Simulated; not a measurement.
# ClFHOSn radical: one molecule under many settings

How do the results and run time of ClFHOSn radical respond when the settings are drawn wide?

The runs use an electronic-structure code, Gaussian basis; the settings change from run to run.

## (1) The geometry

The geometry comes from an earlier relaxation with PBE0-D4 in a triple-zeta def2 set; it is a stationary point. Sn takes a core potential in def2 sets; no spin-orbit term is included.

SMILES `[OH][Sn]([F])[Cl]`, 5 atoms, charge 0, spin multiplicity 2.

Atoms are counted from 1 here; the program's logs count them from 0.

Bond lengths: O1–Sn2 1.960 Å, O1–H5 0.964 Å, Sn2–F3 1.926 Å, Sn2–Cl4 2.329 Å. Angles: Sn2–O1–H5 111.5°, O1–Sn2–F3 103.3°, O1–Sn2–Cl4 107.8°, F3–Sn2–Cl4 107.8°.

Geometry (Å):

| atom | x (Å) | y (Å) | z (Å) |
| --- | --- | --- | --- |
| O1 | -0.6005 | 0.5037 | -1.1795 |
| Sn2 | 0.3628 | -0.7170 | 0.0133 |
| F3 | 1.5380 | 0.4545 | 0.9908 |
| Cl4 | -1.1775 | -1.5983 | 1.5218 |
| H5 | -0.0729 | 1.2834 | -1.3878 |

## (2) PBEsol/x2c-TZVPPall

This run has D3(BJ) dispersion.

in.yaml reads:

```yaml
crystal:
  periodic: [false, false, false]
  atoms:
    - {symbol: O, position_ang: [-0.600488, 0.503650, -1.179476]}
    - {symbol: Sn, position_ang: [0.362751, -0.717029, 0.013264]}
    - {symbol: F, position_ang: [1.538036, 0.454527, 0.990770]}
    - {symbol: Cl, position_ang: [-1.177454, -1.598338, 1.521811]}
    - {symbol: H, position_ang: [-0.072945, 1.283391, -1.387768]}
basis:
  gaussian: {orbitals: x2c-TZVPPall}
magnetization: {spin_polarized: true, initial_magnetization: 1}
hamiltonian: {xc: {name: PBEsol}, dispersion: d3bj}
```

The run is started by

```bash
dft run in.yaml --threads 4 --pin off --events-out ev --progress --plain --max-ram 10444MiB
```

Output:

```text
Functional definition: PBEsol
  name "PBEsol"
  cite "Perdew et al., Phys. Rev. Lett. 100, 136406 (2008) doi:10.1103/PhysRevLett.100.136406"
  cite "Perdew, Burke & Ernzerhof, Phys. Rev. Lett. 77, 3865 (1996) doi:10.1103/PhysRevLett.77.3865"
  parent pbesol
  exchange = pbesol_x
  correlation = pbesol_c
1231 factors; their error is unknown
mean field evaluation 1: about -185283.7231 eV, gradient 5.4e1 eV
mean field evaluation 2: about -185174.8257 eV, gradient 1.5e2 eV
mean field evaluation 4: about -185291.0036 eV, gradient 2.6e1 eV
mean field evaluation 8: about -185293.2809 eV, gradient 2.5e-1 eV
mean field evaluation 16: about -185293.2711 eV, gradient 4.0e-4 eV
mean field -185293.27108795 eV, -6809.4021161920 hartree, gradient 9.6e-6 eV, S^2 0.751721; 0 other end points of the search recorded, 0 dependent functions left out
reference -185293.27111964 eV, -6809.4021173567 hartree; 43, 42 occupied and 135, 136 virtual orbitals, 1231 factors
Total energy: -185293.31525425 eV, -6809.4037392736 hartree
Relativity: scalar
```

Run time: 1.6 s. Hardware: 4 threads of Intel Xeon Platinum 8488C, shared host.

⟨S²⟩ 0.752.

## (3) B2GP-PLYP/def2-TZVPD

Changes to in.yaml since step 2:

```diff
@@ -9,4 +9,4 @@
 basis:
-  gaussian: {orbitals: x2c-TZVPPall}
+  gaussian: {orbitals: def2-TZVPD}
 magnetization: {spin_polarized: true, initial_magnetization: 1}
-hamiltonian: {xc: {name: PBEsol}, dispersion: d3bj}
+hamiltonian: {xc: {name: B2GP-PLYP}}
```

Same command.

Output (excerpt; [...] marks lines left out):

```text
Functional definition: B2GP-PLYP
  name "B2GP-PLYP"
  cite "Karton, Tarnopolsky, Lamère, Schatz & Martin, J. Phys. Chem. A 112, 12868 (2008) doi:10.1021/jp801805p"
  cite "Becke, Phys. Rev. A 38, 3098 (1988) doi:10.1103/PhysRevA.38.3098"
  cite "Lee, Yang & Parr, Phys. Rev. B 37, 785 (1988) doi:10.1103/PhysRevB.37.785"
[...]
1362 factors; integrals over basis functions are off by at most 8.9e-4 eV
[...]
mean field -23112.59809040 eV, -849.3723135407 hartree, gradient 8.0e-6 eV, S^2 0.760007; 0 other end points of the search recorded, 0 dependent functions left out
11 core orbitals not correlated: weight in the atoms' cores, before any rotation towards them, 1.000 or more for the frozen orbitals, at most 0.000 for the correlated occupied ones
reference -23112.59822675 eV, -849.3723185512 hartree; 18, 17 occupied and 162, 163 virtual orbitals, 1362 factors
second order -30.67264780 eV of doubles, -0.00000000 eV of singles
Total energy: -23123.64037996 eV, -849.7781101970 hartree
```

Wall time 4.4 s (4 threads of Intel Xeon Platinum 8488C, shared host); peak memory 0.67 GiB.

⟨S²⟩ 0.760.

## (4) CAM-B3LYP/def2-mTZVP

This run has coordinates scaled by 1.05, a point charge of 0.50 e beside it, D3(BJ) dispersion.

in.yaml reads:

```yaml
crystal:
  periodic: [false, false, false]
  atoms:
    - {symbol: O, position_ang: [-0.630513, 0.528833, -1.238450]}
    - {symbol: Sn, position_ang: [0.380888, -0.752881, 0.013927]}
    - {symbol: F, position_ang: [1.614938, 0.477253, 1.040308]}
    - {symbol: Cl, position_ang: [-1.236326, -1.678255, 1.597902]}
    - {symbol: H, position_ang: [-0.076592, 1.347560, -1.457156]}
basis:
  gaussian: {orbitals: def2-mTZVP, point_charges: [{charge: 0.50, position_ang: [6.455, 0.768, -0.104]}]}
magnetization: {spin_polarized: true, initial_magnetization: 1}
hamiltonian: {xc: {name: CAM-B3LYP}, dispersion: d3bj}
```

Launched as before.

Output (excerpt; [...] marks lines left out):

```text
Functional definition: CAM-B3LYP
  name "CAM-B3LYP"
  cite "Yanai, Tew & Handy, Chem. Phys. Lett. 393, 51 (2004) doi:10.1016/j.cplett.2004.06.011"
  cite "Iikura, Tsuneda, Yanai & Hirao, J. Chem. Phys. 115, 3540 (2001) doi:10.1063/1.1383587"
  cite "Becke, Phys. Rev. A 38, 3098 (1988) doi:10.1103/PhysRevA.38.3098"
  cite "Lee, Yang & Parr, Phys. Rev. B 37, 785 (1988) doi:10.1103/PhysRevB.37.785"
  cite "Vosko, Wilk & Nusair, Can. J. Phys. 58, 1200 (1980) doi:10.1139/p80-159"
[...]
  # Exact exchange under (alpha + beta erf(omega r))/r, Becke's under what is left of 1/r.
[...]
1008 factors; integrals over basis functions are off by at most 1.2e-3 eV
261 factors; integrals over basis functions are off by at most 1.7e-5 eV
[...]
mean field -23136.87042166 eV, -850.2643052618 hartree, gradient 3.4e-5 eV, S^2 0.760880; 0 other end points of the search recorded, 0 dependent functions left out
reference -23136.87054082 eV, -850.2643096411 hartree; 29, 28 occupied and 75, 76 virtual orbitals, 1008 factors
Total energy: -23136.96224658 eV, -850.2676797656 hartree
```

It took 1.7 s on 4 threads of Intel Xeon Platinum 8488C, shared host.

⟨S²⟩ 0.761.

## (5) BCCD(T)/def2-mTZVP

Set apart from the defaults: correlated electrons set to all, 1 DIIS vectors, the search for lower states set to off.

in.yaml reads:

```yaml
crystal:
  periodic: [false, false, false]
  atoms:
    - {symbol: O, position_ang: [-0.600488, 0.503650, -1.179476]}
    - {symbol: Sn, position_ang: [0.362751, -0.717029, 0.013264]}
    - {symbol: F, position_ang: [1.538036, 0.454527, 0.990770]}
    - {symbol: Cl, position_ang: [-1.177454, -1.598338, 1.521811]}
    - {symbol: H, position_ang: [-0.072945, 1.283391, -1.387768]}
basis:
  gaussian: {orbitals: def2-mTZVP}
magnetization: {spin_polarized: true, initial_magnetization: 1}
hamiltonian: {xc: {name: HF}}
correlation: {method: bccd_t, electrons: all, diis_vectors: 1}
scf: {lower_state_search: off}
```

The command is unchanged.

Output (excerpt; [...] marks lines left out):

```text
Functional definition: HF
  name "HF"
  cite "Fock, Z. Phys. 61, 126 (1930) doi:10.1007/BF01340294"
  parent pbe
[...]
1008 factors; integrals over basis functions are off by at most 1.0e-3 eV
[...]
mean field -23072.12505333 eV, -847.8849568617 hartree, gradient 6.8e-6 eV, S^2 0.762243; 0 other end points of the search recorded, 0 dependent functions left out
reference -23072.12505333 eV, -847.8849568617 hartree; 29, 28 occupied and 75, 76 virtual orbitals, 1008 factors
second order -20.97009147 eV of doubles, -0.00000000 eV of singles
cycle   1  -20.57477503 eV  change    4.0e-1 eV  update   1.2e-1
[...]
cycle  16  -21.15127078 eV  change   -2.0e-5 eV  update   6.9e-5
perturbative correction -0.69812758 eV, -0.0256557155 hartree
Total energy: -23093.97445169 eV, -848.6879074414 hartree
Checks for a lower state left out: stability, starts, cluster_reference, orbital_swaps, neighbouring_geometries, increment
```

Run time: 69 s. Hardware: 4 threads of Intel Xeon Platinum 8488C, shared host; peak memory 2.5 GiB.

⟨S²⟩ 0.762.

## (6) CCSD(T)/def2-SVP

Options: a grid of angular degree 47, finite nuclei, relativity set to none.

Changes to in.yaml since step 5:

```diff
@@ -9,6 +9,5 @@
 basis:
-  gaussian: {orbitals: def2-mTZVP}
+  gaussian: {orbitals: def2-SVP, final_grid: {core_spheres: 20, valence_spheres: 16, degree: 47}, nuclear_model: gaussian}
 magnetization: {spin_polarized: true, initial_magnetization: 1}
-hamiltonian: {xc: {name: HF}}
-correlation: {method: bccd_t, electrons: all, diis_vectors: 1}
-scf: {lower_state_search: off}
+hamiltonian: {xc: {name: HF}, pseudopotentials: {relativity: none}}
+correlation: {method: ccsd_t}
```

The command is unchanged.

Output (excerpt; [...] marks lines left out):

```text
Functional definition: HF
  name "HF"
  cite "Fock, Z. Phys. 61, 126 (1930) doi:10.1007/BF01340294"
  parent pbe
[...]
807 factors; integrals over basis functions are off by at most 5.6e-4 eV
[...]
mean field -23061.78987784 eV, -847.5051461679 hartree, gradient 6.1e-6 eV, S^2 0.762156; 1 other end points of the search recorded, 0 dependent functions left out
determinant -23061.78987784 eV, -847.5051461679 hartree, with singles and doubles -23078.61475954 eV, -848.1234491661 hartree
determinant -23058.73689358 eV, -847.3929510657 hartree, with singles and doubles -23075.00252654 eV, -847.9907020519 hartree
11 core orbitals not correlated: weight in the atoms' cores, before any rotation towards them, 1.000 or more for the frozen orbitals, at most 0.000 for the correlated occupied ones
reference -23061.78987784 eV, -847.5051461679 hartree; 18, 17 occupied and 48, 49 virtual orbitals, 807 factors
second order -16.27827141 eV of doubles, -0.00000000 eV of singles
cycle   1  -16.82577976 eV  change   -9.0e-4 eV  update   1.8e-3
[...]
cycle   8  -16.82632729 eV  change    2.8e-5 eV  update   9.3e-6
perturbative correction -0.36846304 eV, -0.0135407669 hartree
Total energy: -23078.98466816 eV, -848.1370430574 hartree
```

Wall time 7 s (4 threads of Intel Xeon Platinum 8488C, shared host); peak memory 0.51 GiB.

⟨S²⟩ 0.762, T1 0.015.

## (7) r2SCAN0/ANO-RCC-VTZP

This run has D3(BJ) with three-body dispersion.

Changes to in.yaml since step 6:

```diff
@@ -9,5 +9,4 @@
 basis:
-  gaussian: {orbitals: def2-SVP, final_grid: {core_spheres: 20, valence_spheres: 16, degree: 47}, nuclear_model: gaussian}
+  gaussian: {orbitals: ANO-RCC-VTZP}
 magnetization: {spin_polarized: true, initial_magnetization: 1}
-hamiltonian: {xc: {name: HF}, pseudopotentials: {relativity: none}}
-correlation: {method: ccsd_t}
+hamiltonian: {xc: {name: r2SCAN0}, dispersion: d3bjatm}
```

Same command.

Output (excerpt; [...] marks lines left out):

```text
Functional definition: r2SCAN0
  name "r2SCAN0"
  cite "Bursch, Neugebauer, Ehlert & Grimme, J. Chem. Phys. 156, 134105 (2022) doi:10.1063/5.0086040"
  cite "Furness, Kaplan, Ning, Perdew & Sun, J. Phys. Chem. Lett. 11, 8208 (2020) doi:10.1021/acs.jpclett.0c02405"
  cite "Furness, Kaplan, Ning, Perdew & Sun, J. Phys. Chem. Lett. 11, 9248 (2020) doi:10.1021/acs.jpclett.0c03077"
  parent r2scan
[...]
1222 factors; integrals over basis functions are off by at most 7.0e-4 eV
[...]
mean field -185417.37236170 eV, -6813.9627538834 hartree, gradient 3.9e-5 eV, S^2 0.756935; 0 other end points of the search recorded, 0 dependent functions left out
reference -185417.37239641 eV, -6813.9627551593 hartree; 43, 42 occupied and 133, 134 virtual orbitals, 1222 factors
Total energy: -185417.40522953 eV, -6813.9639617541 hartree
Relativity: scalar
```

Run time: 10 s. Hardware: 4 threads of Intel Xeon Platinum 8488C, shared host; peak memory 0.81 GiB.

⟨S²⟩ 0.757.

## (8) PBE0/STO-3G

This run has multiplicity 4, D3(BJ) with three-body dispersion.

Changes to in.yaml since step 7:

```diff
@@ -9,4 +9,4 @@
 basis:
-  gaussian: {orbitals: ANO-RCC-VTZP}
-magnetization: {spin_polarized: true, initial_magnetization: 1}
-hamiltonian: {xc: {name: r2SCAN0}, dispersion: d3bjatm}
+  gaussian: {orbitals: STO-3G}
+magnetization: {spin_polarized: true, initial_magnetization: 3}
+hamiltonian: {xc: {name: PBE0}, dispersion: d3bjatm}
```

The command is unchanged.

Output (excerpt; [...] marks lines left out):

```text
Functional definition: PBE0
  name "PBE0"
  cite "Adamo & Barone, J. Chem. Phys. 110, 6158 (1999) doi:10.1063/1.478522"
  cite "Perdew, Burke & Ernzerhof, Phys. Rev. Lett. 77, 3865 (1996) doi:10.1103/PhysRevLett.77.3865"
  parent pbe
[...]
619 factors; integrals over basis functions are off by at most 2.8e-5 eV
[...]
mean field -179401.93968892 eV, -6592.8996805656 hartree, gradient 1.4e-5 eV, S^2 3.751801; 6 other end points of the search recorded, 0 dependent functions left out
reference -179401.93970241 eV, -6592.8996810612 hartree; 44, 41 occupied and 3, 6 virtual orbitals, 619 factors
Total energy: -179402.03006953 eV, -6592.9030019917 hartree
```

It took 1.1 s on 4 threads of Intel Xeon Platinum 8488C, shared host.

⟨S²⟩ 3.752.

## (9) B97M-V/def2-SVP

Set apart from the defaults: multiplicity 4, atoms shaken by 0.08 Å, density fitting with def2-universal-jkfit, a grid of angular degree 23.

in.yaml reads:

```yaml
crystal:
  periodic: [false, false, false]
  atoms:
    - {symbol: O, position_ang: [-0.585966, 0.444136, -1.162862]}
    - {symbol: Sn, position_ang: [0.456722, -0.586652, 0.068851]}
    - {symbol: F, position_ang: [1.535375, 0.423051, 0.900612]}
    - {symbol: Cl, position_ang: [-1.248111, -1.510345, 1.556451]}
    - {symbol: H, position_ang: [-0.009444, 1.297739, -1.430564]}
basis:
  gaussian: {orbitals: def2-SVP, fitting: {mean_field: def2-universal-jkfit}, final_grid: {core_spheres: 8, valence_spheres: 7, degree: 23}}
magnetization: {spin_polarized: true, initial_magnetization: 3}
hamiltonian: {xc: {name: B97M-V}}
output: {forces: true}
```

The command is unchanged.

Output (excerpt; [...] marks lines left out):

```text
Functional definition: B97M-V
  name "B97M-V"
  cite "Mardirossian & Head-Gordon, J. Chem. Phys. 142, 074111 (2015) doi:10.1063/1.4907719"
  cite "Becke, J. Chem. Phys. 107, 8554 (1997) doi:10.1063/1.475007"
  cite "Vydrov & Van Voorhis, J. Chem. Phys. 133, 244103 (2010) doi:10.1063/1.3521275"
  # Of w^i u^j: cxij and so on, Table III.
[...]
  gx(w, u) = cx00 + cx01*u + cx02*u^2 + (cx10 + cx11*u)*w
  gss(w, u) = css00 + css02*u^2 + css10*w + (css32*w^3 + css42*w^4)*u^2
  gos(w, u) = cos00 + cos01*u + cos03*u^3 + cos10*w + cos32*w^3*u^2
[...]
      + integral(e_c_pw_mod_opposite_spin*gos(b97_w_opposite, b97_u_opposite)) + vv10(b, c)
518 factors; integrals over basis functions are off by at most 2.3e-1 eV
[...]
mean field -23114.91547607 eV, -849.4574758929 hartree, gradient 1.8e-5 eV, S^2 3.755733; 10 other end points of the search recorded, 0 dependent functions left out
[...]
reference -23114.91552739 eV, -849.4574777793 hartree; 30, 27 occupied and 47, 50 virtual orbitals, 518 factors
Total energy: -23114.91552739 eV, -849.4574777793 hartree
Atom 0 at    -0.585966     0.444136    -1.162862 Å, force    -3.520037     1.809325    -3.717078 eV/Å
Atom 1 at     0.456722    -0.586652     0.068851 Å, force    -4.328743    -8.999884    -1.730996 eV/Å
Atom 2 at     1.535375     0.423051     0.900612 Å, force     7.501250     6.325955     5.625557 eV/Å
Atom 3 at    -1.248111    -1.510345     1.556451 Å, force    -0.139156    -0.369240     0.313518 eV/Å
Atom 4 at    -0.009444     1.297739    -1.430564 Å, force     0.486686     1.233844    -0.491000 eV/Å
Dipole moment:     0.130939    -0.262533    -0.294605 e Å
```

Run time: 4.8 s. Hardware: 4 threads of Intel Xeon Platinum 8488C, shared host.

Largest force 11.311 eV/Å, dipole 2.00 D, ⟨S²⟩ 3.756.

## (10) All runs side by side

```
               level  charge  multiplicity              geometry  functions  energy (eV)   time
 PBEsol/x2c-TZVPPall       0             2               relaxed        178  -185293.315  1.6 s
B2GP-PLYP/def2-TZVPD       0             2               relaxed        191   -23123.640  4.4 s
CAM-B3LYP/def2-mTZVP       0             2  scaled, point charge        104   -23136.962  1.7 s
  BCCD(T)/def2-mTZVP       0             2               relaxed        104   -23093.974   69 s
    CCSD(T)/def2-SVP       0             2               relaxed         77   -23078.985    7 s
r2SCAN0/ANO-RCC-VTZP       0             2               relaxed        176  -185417.405   10 s
         PBE0/STO-3G       0             4               relaxed         47  -179402.030  1.1 s
     B97M-V/def2-SVP       0             4                shaken         77   -23114.916  4.8 s
```

## (11) Results

| quantity | value |
| --- | --- |
| runs | 8 |
| quickest | PBE0/STO-3G, 1.1 s |
| slowest | BCCD(T)/def2-mTZVP, 69 s |
| spread of total energies, same state and geometry | 162338.4 eV |

BCCD(T)/def2-mTZVP took 60 times as long as PBE0/STO-3G. The jobs differ in tasks and options as well as level. Total energies at one charge and spin differ by 162338 eV between levels, so only differences within one level mean anything. 
